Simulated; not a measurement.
# Al₂O₃: a line through an energy map

How does the energy of Al2O3 (R-3, No. 148; 10 atoms in the cell) vary with lattice constant c, at lattice constant a (and b) = 4.723 Å?

Method: DFT LDA, scalar-relativistic, plane waves, PAW.

16 further runs of the same task are left out: 16 set aside as unsound or not needed. Runs told in other sessions of the task aren't counted.

### 1 The system as given

The structure is trigonal, space group R-3 (No. 148). Conventional cell: a = 4.771 Å, b = 4.771 Å, c = 13.293 Å, α = 90.00°, β = 90.00°, γ = 120.00°. Around Al (site symmetry -3) lie 6 O at 1.90 Å. Al (site symmetry 3) has 6 O at 1.82 to 1.99 Å in its first shell of neighbours. O (site symmetry 1) has 4 Al at 1.82 to 1.99 Å in its first shell of neighbours.

As a file:

```
CELL_PARAMETERS angstrom
2.38540 1.37721 4.43102
-2.38540 1.37721 4.43102
0.00000 -2.75443 4.43102
ATOMIC_POSITIONS crystal
Al 0.00000 0.00000 0.00000
Al 0.50000 0.50000 0.50000
Al 0.69356 0.69356 0.69356
Al 0.30644 0.30644 0.30644
O 0.39547 0.10873 0.72082
O 0.89127 0.27918 0.60453
O 0.27918 0.60453 0.89127
O 0.72082 0.39547 0.10873
O 0.10873 0.72082 0.39547
O 0.60453 0.89127 0.27918
```

It goes back to an entry of the Materials Project, which need not be the stable form.

It is the result of an earlier relaxation at this level (volume 8.73 Å³/atom; gap on the mesh: 6.18 eV).

### 2 What is varied

The energy is mapped over the lattice constants a and c of the conventional cell.

First coordinate, lattice constant a (and b): 7 values from 4.628 to 4.914 Å. Second coordinate, lattice constant c: 7 values from 11.70 to 14.89 Å.

Nothing else is relaxed (fractional coordinates fixed). Energies count from the relaxed crystal. Points are written as (first, second).

### 3 Point (4.723 Å, 12.76 Å)

input.yaml reads:

```yaml
crystal:
  lattice:
    - [2.36155, 1.3634415283, 4.2537666667]
    - [-2.36155, 1.3634415283, 4.2537666667]
    - [0.0, -2.7268830564, 4.2537666667]
  atoms:
    - { symbol: Al, position: [0.0, 0.0, 0.0] }
    - { symbol: Al, position: [0.5, 0.5, 0.5] }
    - { symbol: Al, position: [0.6935566717, 0.6935566717, 0.6935566717] }
    - { symbol: Al, position: [0.3064433283, 0.3064433283, 0.3064433283] }
    - { symbol: O, position: [0.3954650873, 0.1087328696, 0.7208154607] }
    - { symbol: O, position: [0.8912671304, 0.2791845393, 0.6045349127] }
    - { symbol: O, position: [0.2791845393, 0.6045349127, 0.8912671304] }
    - { symbol: O, position: [0.7208154607, 0.3954650873, 0.1087328696] }
    - { symbol: O, position: [0.1087328696, 0.7208154607, 0.3954650873] }
    - { symbol: O, position: [0.6045349127, 0.8912671304, 0.2791845393] }
basis:
  ecutwfc: 520.0
kpoints:
  mp_grid: { grid: [6, 6, 6] }
hamiltonian:
  xc: lda
  pseudopotentials: { kind: paw, paw: { folder: soft_1 } }
scf:
  occupations: { method: gaussian, width: 0.05 }
output:
  forces: true
  stress: true
  eigenvalues: true
```

On the command line:

```sh
$ dft run input.yaml --threads 2 --pin off --max-ram 4096MiB --backend cpu --events-out ev --progress --plain --runs-dir out
```

Output (excerpt; [...] marks lines left out):

```text
Warning: <dir> the record states the generating functional pbe (its physics header spells it `PBE`), which answers neither for hamiltonian.xc's functional nor for the lda family's — results may be inconsistent (PPs are generated against a specific XC)
[...]
Warning: RAYON_NUM_THREADS=2 ignored (pool sized by the plan → 2); use --threads N
[...]
Pseudopotentials: kind: paw
Pseudopotential: Al, paw, valence charge 3, recommended cutoff 420 eV (normal), <dir>
Pseudopotential: O, paw, valence charge 6, recommended cutoff 420 eV (normal), <dir>
Functional definition: SPW92
[...]
Crystal: 10 atoms, lattice volume = 82.179 Å³
Basis set: ecut = 520 eV, 2229 PW (Γ)
Bands: 34, of which v1, the nominal top of the filled ones, is band 24 counted from 1 (23 counted from 0)
Symmetry: 6 space group operations
Space group: R-3 (ITA 148), of the structure as read, at distance tolerance 4.3e-5 Å
k-points: 40 of 216
[...]
SCF iter   1: F=—  HF=-5403.129618 eV  |F-HF|=—  |Δ(HF+E_count)|=         —  Δρ=1.30e-1  dr2=1.28e1  ethr=3.10e-3  ⟨swp⟩=7.2  Hψ=6983  notcnv=0  defer=8
[...]
SCF iter   8: F=-5398.805108 eV  HF=-5398.805108 eV  |F-HF|=3.81e-10  |Δ(HF+E_count)|=   1.96e-8  Δρ=3.52e-6  dr2=2.88e-9  ethr=2.08e-10  ⟨swp⟩=12.8  Hψ=6609  notcnv=0
[...]
SCF converged after 8 iterations
Free energy (F): -5398.805108 eV
[...]
E sigma→0 (E₀):  -5398.805108 eV
Fermi energy:    11.084280 eV
[...]
--- Forces (eV/Å), atoms counted from 1 ---
  atom   1  Al     0.00000000     0.00000000     0.00000000
  atom   2  Al     0.00000000     0.00000000     0.00000000
  atom   3  Al    -0.00000000     0.00000000     0.42222982
  atom   4  Al     0.00000000    -0.00000000    -0.42222982
  atom   5  O     -0.07490694    -0.11262722     0.54856825
  atom   6  O      0.06008457    -0.12118493    -0.54856825
  atom   7  O     -0.13499151     0.00855770    -0.54856825
  atom   8  O      0.13499151    -0.00855770     0.54856825
[...]
--- Stress (GPa, compression-positive) ---
       12.184759      -0.000000       0.000000
        0.000000      12.184759       0.000000
        0.000000       0.000000      22.842376
  P = ⅓ Tr σ = 15.7373 GPa (157.373 kbar)
--- Band table (eV; the first three rows and the last of 40) ---
[...]
```

Run time: 9.7 s. Hardware: 2 threads of Arm Neoverse N1, shared host; peak memory 0.4 GiB.

That is 30 meV/atom from the zero.

### 4 Point (4.723 Å, 13.29 Å)

input.yaml: that of step 3 with these lines changed.

```diff
@@ -2,5 +2,5 @@
   lattice:
-    - [2.36155, 1.3634415283, 4.2537666667]
-    - [-2.36155, 1.3634415283, 4.2537666667]
-    - [0.0, -2.7268830564, 4.2537666667]
+    - [2.36155, 1.3634415283, 4.4310166748]
+    - [-2.36155, 1.3634415283, 4.4310166748]
+    - [0.0, -2.7268830564, 4.4310166749]
   atoms:
```

On the command line:

```sh
$ dft run input.yaml --threads 2 --pin off --max-ram 4096MiB --backend cpu --events-out ev --progress --plain --runs-dir out
```

Output (excerpt; [...] marks lines left out):

```text
Warning: <dir> the record states the generating functional pbe (its physics header spells it `PBE`), which answers neither for hamiltonian.xc's functional nor for the lda family's — results may be inconsistent (PPs are generated against a specific XC)
[...]
Warning: RAYON_NUM_THREADS=2 ignored (pool sized by the plan → 2); use --threads N
[...]
Pseudopotentials: kind: paw
Pseudopotential: Al, paw, valence charge 3, recommended cutoff 420 eV (normal), <dir>
Pseudopotential: O, paw, valence charge 6, recommended cutoff 420 eV (normal), <dir>
Functional definition: SPW92
[...]
Crystal: 10 atoms, lattice volume = 85.603 Å³
Basis set: ecut = 520 eV, 2297 PW (Γ)
Bands: 34, of which v1, the nominal top of the filled ones, is band 24 counted from 1 (23 counted from 0)
Symmetry: 6 space group operations
Space group: R-3 (ITA 148), of the structure as read, at distance tolerance 4.4e-5 Å
k-points: 40 of 216
[...]
SCF iter   1: F=—  HF=-5403.092458 eV  |F-HF|=—  |Δ(HF+E_count)|=         —  Δρ=1.23e-1  dr2=1.22e1  ethr=3.10e-3  ⟨swp⟩=7.2  Hψ=7054  notcnv=0  defer=5
[...]
SCF iter   8: F=-5399.064702 eV  HF=-5399.064702 eV  |F-HF|=4.20e-10  |Δ(HF+E_count)|=   1.55e-8  Δρ=1.40e-6  dr2=1.20e-9  ethr=2.08e-10  ⟨swp⟩=11.8  Hψ=6610  notcnv=0
[...]
SCF converged after 8 iterations
Free energy (F): -5399.064702 eV
[...]
E sigma→0 (E₀):  -5399.064702 eV
Fermi energy:    10.294419 eV
[...]
--- Forces (eV/Å), atoms counted from 1 ---
  atom   1  Al     0.00000000     0.00000000     0.00000000
  atom   2  Al     0.00000000    -0.00000000     0.00000000
  atom   3  Al     0.00000000    -0.00000000    -0.08245167
  atom   4  Al    -0.00000000     0.00000000     0.08245167
  atom   5  O     -0.02187569    -0.07906834     0.09553525
  atom   6  O      0.05753734    -0.05847908    -0.09553525
  atom   7  O     -0.07941304    -0.02058926    -0.09553525
  atom   8  O      0.07941304     0.02058926     0.09553525
[...]
--- Stress (GPa, compression-positive) ---
        6.955160      -0.000000       0.000000
        0.000000       6.955160      -0.000000
        0.000000      -0.000000       2.049421
  P = ⅓ Tr σ = 5.3199 GPa (53.199 kbar)
--- Band table (eV; the first three rows and the last of 40) ---
[...]
```

It took 9.8 s on 2 threads of Arm Neoverse N1, shared host; peak memory 0.4 GiB.

Energy on the map's scale: 3.7 meV/atom.

### 5 The run at (4.723 Å, 13.82 Å)

input.yaml: that of step 4 with these lines changed.

```diff
@@ -2,5 +2,5 @@
   lattice:
-    - [2.36155, 1.3634415283, 4.4310166748]
-    - [-2.36155, 1.3634415283, 4.4310166748]
-    - [0.0, -2.7268830564, 4.4310166749]
+    - [2.36155, 1.3634415283, 4.6082666667]
+    - [-2.36155, 1.3634415283, 4.6082666667]
+    - [0.0, -2.7268830564, 4.6082666667]
   atoms:
```

On the command line:

```sh
$ dft run input.yaml --threads 2 --pin off --max-ram 4096MiB --backend cpu --events-out ev --progress --plain --runs-dir out
```

Output (excerpt; [...] marks lines left out):

```text
Warning: <dir> the record states the generating functional pbe (its physics header spells it `PBE`), which answers neither for hamiltonian.xc's functional nor for the lda family's — results may be inconsistent (PPs are generated against a specific XC)
[...]
Warning: RAYON_NUM_THREADS=2 ignored (pool sized by the plan → 2); use --threads N
[...]
Pseudopotentials: kind: paw
Pseudopotential: Al, paw, valence charge 3, recommended cutoff 420 eV (normal), <dir>
Pseudopotential: O, paw, valence charge 6, recommended cutoff 420 eV (normal), <dir>
Functional definition: SPW92
[...]
Crystal: 10 atoms, lattice volume = 89.027 Å³
Basis set: ecut = 520 eV, 2399 PW (Γ)
Bands: 34, of which v1, the nominal top of the filled ones, is band 24 counted from 1 (23 counted from 0)
Symmetry: 6 space group operations
Space group: R-3 (ITA 148), of the structure as read, at distance tolerance 4.5e-5 Å
k-points: 40 of 216
[...]
SCF iter   1: F=—  HF=-5402.702720 eV  |F-HF|=—  |Δ(HF+E_count)|=         —  Δρ=1.16e-1  dr2=1.17e1  ethr=3.10e-3  ⟨swp⟩=7.2  Hψ=6964  notcnv=0  defer=8
[...]
SCF iter   8: F=-5398.915972 eV  HF=-5398.915972 eV  |F-HF|=1.78e-10  |Δ(HF+E_count)|=   2.19e-8  Δρ=1.45e-6  dr2=1.17e-9  ethr=2.08e-10  ⟨swp⟩=11.4  Hψ=6618  notcnv=0
[...]
SCF converged after 8 iterations
Free energy (F): -5398.915972 eV
[...]
E sigma→0 (E₀):  -5398.915972 eV
Fermi energy:    9.630981 eV
[...]
--- Forces (eV/Å), atoms counted from 1 ---
  atom   1  Al    -0.00000000     0.00000000     0.00000000
  atom   2  Al    -0.00000000     0.00000000     0.00000000
  atom   3  Al    -0.00000000    -0.00000000    -0.38310959
  atom   4  Al     0.00000000     0.00000000     0.38310959
  atom   5  O      0.05082848    -0.07937806    -0.33973696
  atom   6  O      0.09415765     0.00432973     0.33973696
  atom   7  O     -0.04332917    -0.08370778     0.33973696
  atom   8  O      0.04332917     0.08370778    -0.33973696
[...]
--- Stress (GPa, compression-positive) ---
        3.099461      -0.000000      -0.000000
        0.000000       3.099461      -0.000000
       -0.000000      -0.000000     -15.472075
  P = ⅓ Tr σ = -3.0911 GPa (-30.911 kbar)
--- Band table (eV; the first three rows and the last of 40) ---
[...]
```

Wall time 10 s (2 threads of Arm Neoverse N1, shared host); peak memory 0.41 GiB.

Energy on the map's scale: 19 meV/atom.

### 6 Grid point (4.723 Å, 14.36 Å)

input.yaml: that of step 5 with these lines changed.

```diff
@@ -2,5 +2,5 @@
   lattice:
-    - [2.36155, 1.3634415283, 4.6082666667]
-    - [-2.36155, 1.3634415283, 4.6082666667]
-    - [0.0, -2.7268830564, 4.6082666667]
+    - [2.36155, 1.3634415283, 4.7855]
+    - [-2.36155, 1.3634415283, 4.7855]
+    - [0.0, -2.7268830564, 4.7855]
   atoms:
```

On the command line:

```sh
$ dft run input.yaml --threads 2 --pin off --max-ram 4096MiB --backend cpu --events-out ev --progress --plain --runs-dir out
```

Output (excerpt; [...] marks lines left out):

```text
Warning: <dir> the record states the generating functional pbe (its physics header spells it `PBE`), which answers neither for hamiltonian.xc's functional nor for the lda family's — results may be inconsistent (PPs are generated against a specific XC)
[...]
Warning: RAYON_NUM_THREADS=2 ignored (pool sized by the plan → 2); use --threads N
[...]
Pseudopotentials: kind: paw
Pseudopotential: Al, paw, valence charge 3, recommended cutoff 420 eV (normal), <dir>
Pseudopotential: O, paw, valence charge 6, recommended cutoff 420 eV (normal), <dir>
Functional definition: SPW92
[...]
Crystal: 10 atoms, lattice volume = 92.451 Å³
Basis set: ecut = 520 eV, 2531 PW (Γ)
Bands: 34, of which v1, the nominal top of the filled ones, is band 24 counted from 1 (23 counted from 0)
Symmetry: 6 space group operations
Space group: R-3 (ITA 148), of the structure as read, at distance tolerance 4.5e-5 Å
k-points: 40 of 216
[...]
SCF iter   1: F=—  HF=-5402.020809 eV  |F-HF|=—  |Δ(HF+E_count)|=         —  Δρ=1.11e-1  dr2=1.13e1  ethr=3.10e-3  ⟨swp⟩=7.3  Hψ=6965  notcnv=0  defer=13
[...]
SCF iter   8: F=-5398.422712 eV  HF=-5398.422712 eV  |F-HF|=3.09e-10  |Δ(HF+E_count)|=   5.82e-8  Δρ=1.82e-6  dr2=1.92e-9  ethr=2.08e-10  ⟨swp⟩=11.9  Hψ=7091  notcnv=0
[...]
SCF converged after 8 iterations
Free energy (F): -5398.422712 eV
[...]
E sigma→0 (E₀):  -5398.422712 eV
Fermi energy:    8.985535 eV
[...]
--- Forces (eV/Å), atoms counted from 1 ---
  atom   1  Al     0.00000000    -0.00000000    -0.00000000
  atom   2  Al     0.00000000     0.00000000     0.00000000
  atom   3  Al     0.00000000    -0.00000000    -0.51691481
  atom   4  Al     0.00000000     0.00000000     0.51691481
  atom   5  O      0.13990171    -0.10710934    -0.75211076
  atom   6  O      0.16271026     0.06760376     0.75211076
  atom   7  O     -0.02280856    -0.17471310     0.75211076
  atom   8  O      0.02280856     0.17471310    -0.75211076
[...]
--- Stress (GPa, compression-positive) ---
        0.345770      -0.000000      -0.000000
        0.000000       0.345770      -0.000000
       -0.000000      -0.000000     -30.276662
  P = ⅓ Tr σ = -9.8617 GPa (-98.617 kbar)
--- Band table (eV; the first three rows and the last of 40) ---
[...]
```

Run time: 9.7 s. Hardware: 2 threads of Arm Neoverse N1, shared host; peak memory 0.43 GiB.

Energy on the map's scale: 68 meV/atom.

### 7 Point (4.723 Å, 14.89 Å)

input.yaml: that of step 6 with these lines changed.

```diff
@@ -2,5 +2,5 @@
   lattice:
-    - [2.36155, 1.3634415283, 4.7855]
-    - [-2.36155, 1.3634415283, 4.7855]
-    - [0.0, -2.7268830564, 4.7855]
+    - [2.36155, 1.3634415283, 4.9627333333]
+    - [-2.36155, 1.3634415283, 4.9627333333]
+    - [0.0, -2.7268830563, 4.9627333334]
   atoms:
```

On the command line:

```sh
$ dft run input.yaml --threads 2 --pin off --max-ram 4096MiB --backend cpu --events-out ev --progress --plain --runs-dir out
```

Output (excerpt; [...] marks lines left out):

```text
Warning: <dir> the record states the generating functional pbe (its physics header spells it `PBE`), which answers neither for hamiltonian.xc's functional nor for the lda family's — results may be inconsistent (PPs are generated against a specific XC)
[...]
Warning: RAYON_NUM_THREADS=2 ignored (pool sized by the plan → 2); use --threads N
[...]
Pseudopotentials: kind: paw
Pseudopotential: Al, paw, valence charge 3, recommended cutoff 420 eV (normal), <dir>
Pseudopotential: O, paw, valence charge 6, recommended cutoff 420 eV (normal), <dir>
Functional definition: SPW92
[...]
Crystal: 10 atoms, lattice volume = 95.875 Å³
Basis set: ecut = 520 eV, 2581 PW (Γ)
Bands: 34, of which v1, the nominal top of the filled ones, is band 24 counted from 1 (23 counted from 0)
Symmetry: 6 space group operations
Space group: R-3 (ITA 148), of the structure as read, at distance tolerance 4.6e-5 Å
k-points: 40 of 216
[...]
SCF iter   1: F=—  HF=-5401.096589 eV  |F-HF|=—  |Δ(HF+E_count)|=         —  Δρ=1.06e-1  dr2=1.10e1  ethr=3.10e-3  ⟨swp⟩=7.2  Hψ=6915  notcnv=0  defer=14
[...]
SCF iter   8: F=-5397.638166 eV  HF=-5397.638166 eV  |F-HF|=5.29e-10  |Δ(HF+E_count)|=   5.70e-8  Δρ=1.99e-6  dr2=2.52e-9  ethr=2.08e-10  ⟨swp⟩=12.3  Hψ=7234  notcnv=0
[...]
SCF converged after 8 iterations
Free energy (F): -5397.638166 eV
[...]
E sigma→0 (E₀):  -5397.638166 eV
Fermi energy:    8.357637 eV
[...]
--- Forces (eV/Å), atoms counted from 1 ---
  atom   1  Al     0.00000000     0.00000000     0.00000000
  atom   2  Al     0.00000000     0.00000000     0.00000000
  atom   3  Al    -0.00000000    -0.00000000    -0.51381109
  atom   4  Al     0.00000000     0.00000000     0.51381109
  atom   5  O      0.24207845    -0.15660886    -1.13828985
  atom   6  O      0.25666648     0.13134166     1.13828985
  atom   7  O     -0.01458803    -0.28795052     1.13828985
  atom   8  O      0.01458803     0.28795052    -1.13828985
[...]
--- Stress (GPa, compression-positive) ---
       -1.524098      -0.000000      -0.000000
        0.000000      -1.524098      -0.000000
       -0.000000      -0.000000     -42.794608
  P = ⅓ Tr σ = -15.2809 GPa (-152.809 kbar)
--- Band table (eV; the first three rows and the last of 40) ---
[...]
```

It took 10 s on 2 threads of Arm Neoverse N1, shared host; peak memory 0.43 GiB.

Energy on the map's scale: 146 meV/atom.

### 8 What came out

```
lattice constant c (Å)  step  energy (meV/atom)  slope (meV/atom per Å)  pressure (GPa)  band gap on the k-mesh (eV)  largest force on an atom (eV/Å)
                 11.70     –                237                    −311            44.6                         6.69                             2.25
                 12.23     –                104                    −191            28.6                         6.72                             1.18
                 12.76     3                 30                     −92            15.7                         6.67                             0.56
                 13.29     4                3.7                      −8             5.3                         6.42                             0.13
                 13.82     5                 19                      62            −3.1                         5.86                             0.38
                 14.36     6                 68                     122            −9.9                         5.24                             0.77
                 14.89     7                146                     172           −15.3                         4.57                             1.17
```

Energies count from the relaxed crystal. Rows without a step come from runs not printed here or follow by symmetry. Slopes come from the forces (and the stress, where the cell changes), not from differences of energies.

**Reading.** Of the points computed the energy is lowest at 13.29 Å, 3.7 meV/atom from the zero. A fit to energies and slopes at the lowest point and its two neighbours puts the minimum at 13.352 Å, with a curvature of about 140 meV/atom per Å². The well is lopsided: two grid steps out, the energy rises by 100 meV/atom towards smaller values and 64 meV/atom towards larger ones. The highest point computed, at 11.70 Å, lies 233 meV/atom above the lowest. This is one cut through a surface in two coordinates; the map's lowest point lies off it. With the other coordinates free, the energies away from the reference would be the same or lower.

These are semilocal Kohn-Sham gaps, which aren't the measured quantity. Such gaps usually fall short of the measured ones.
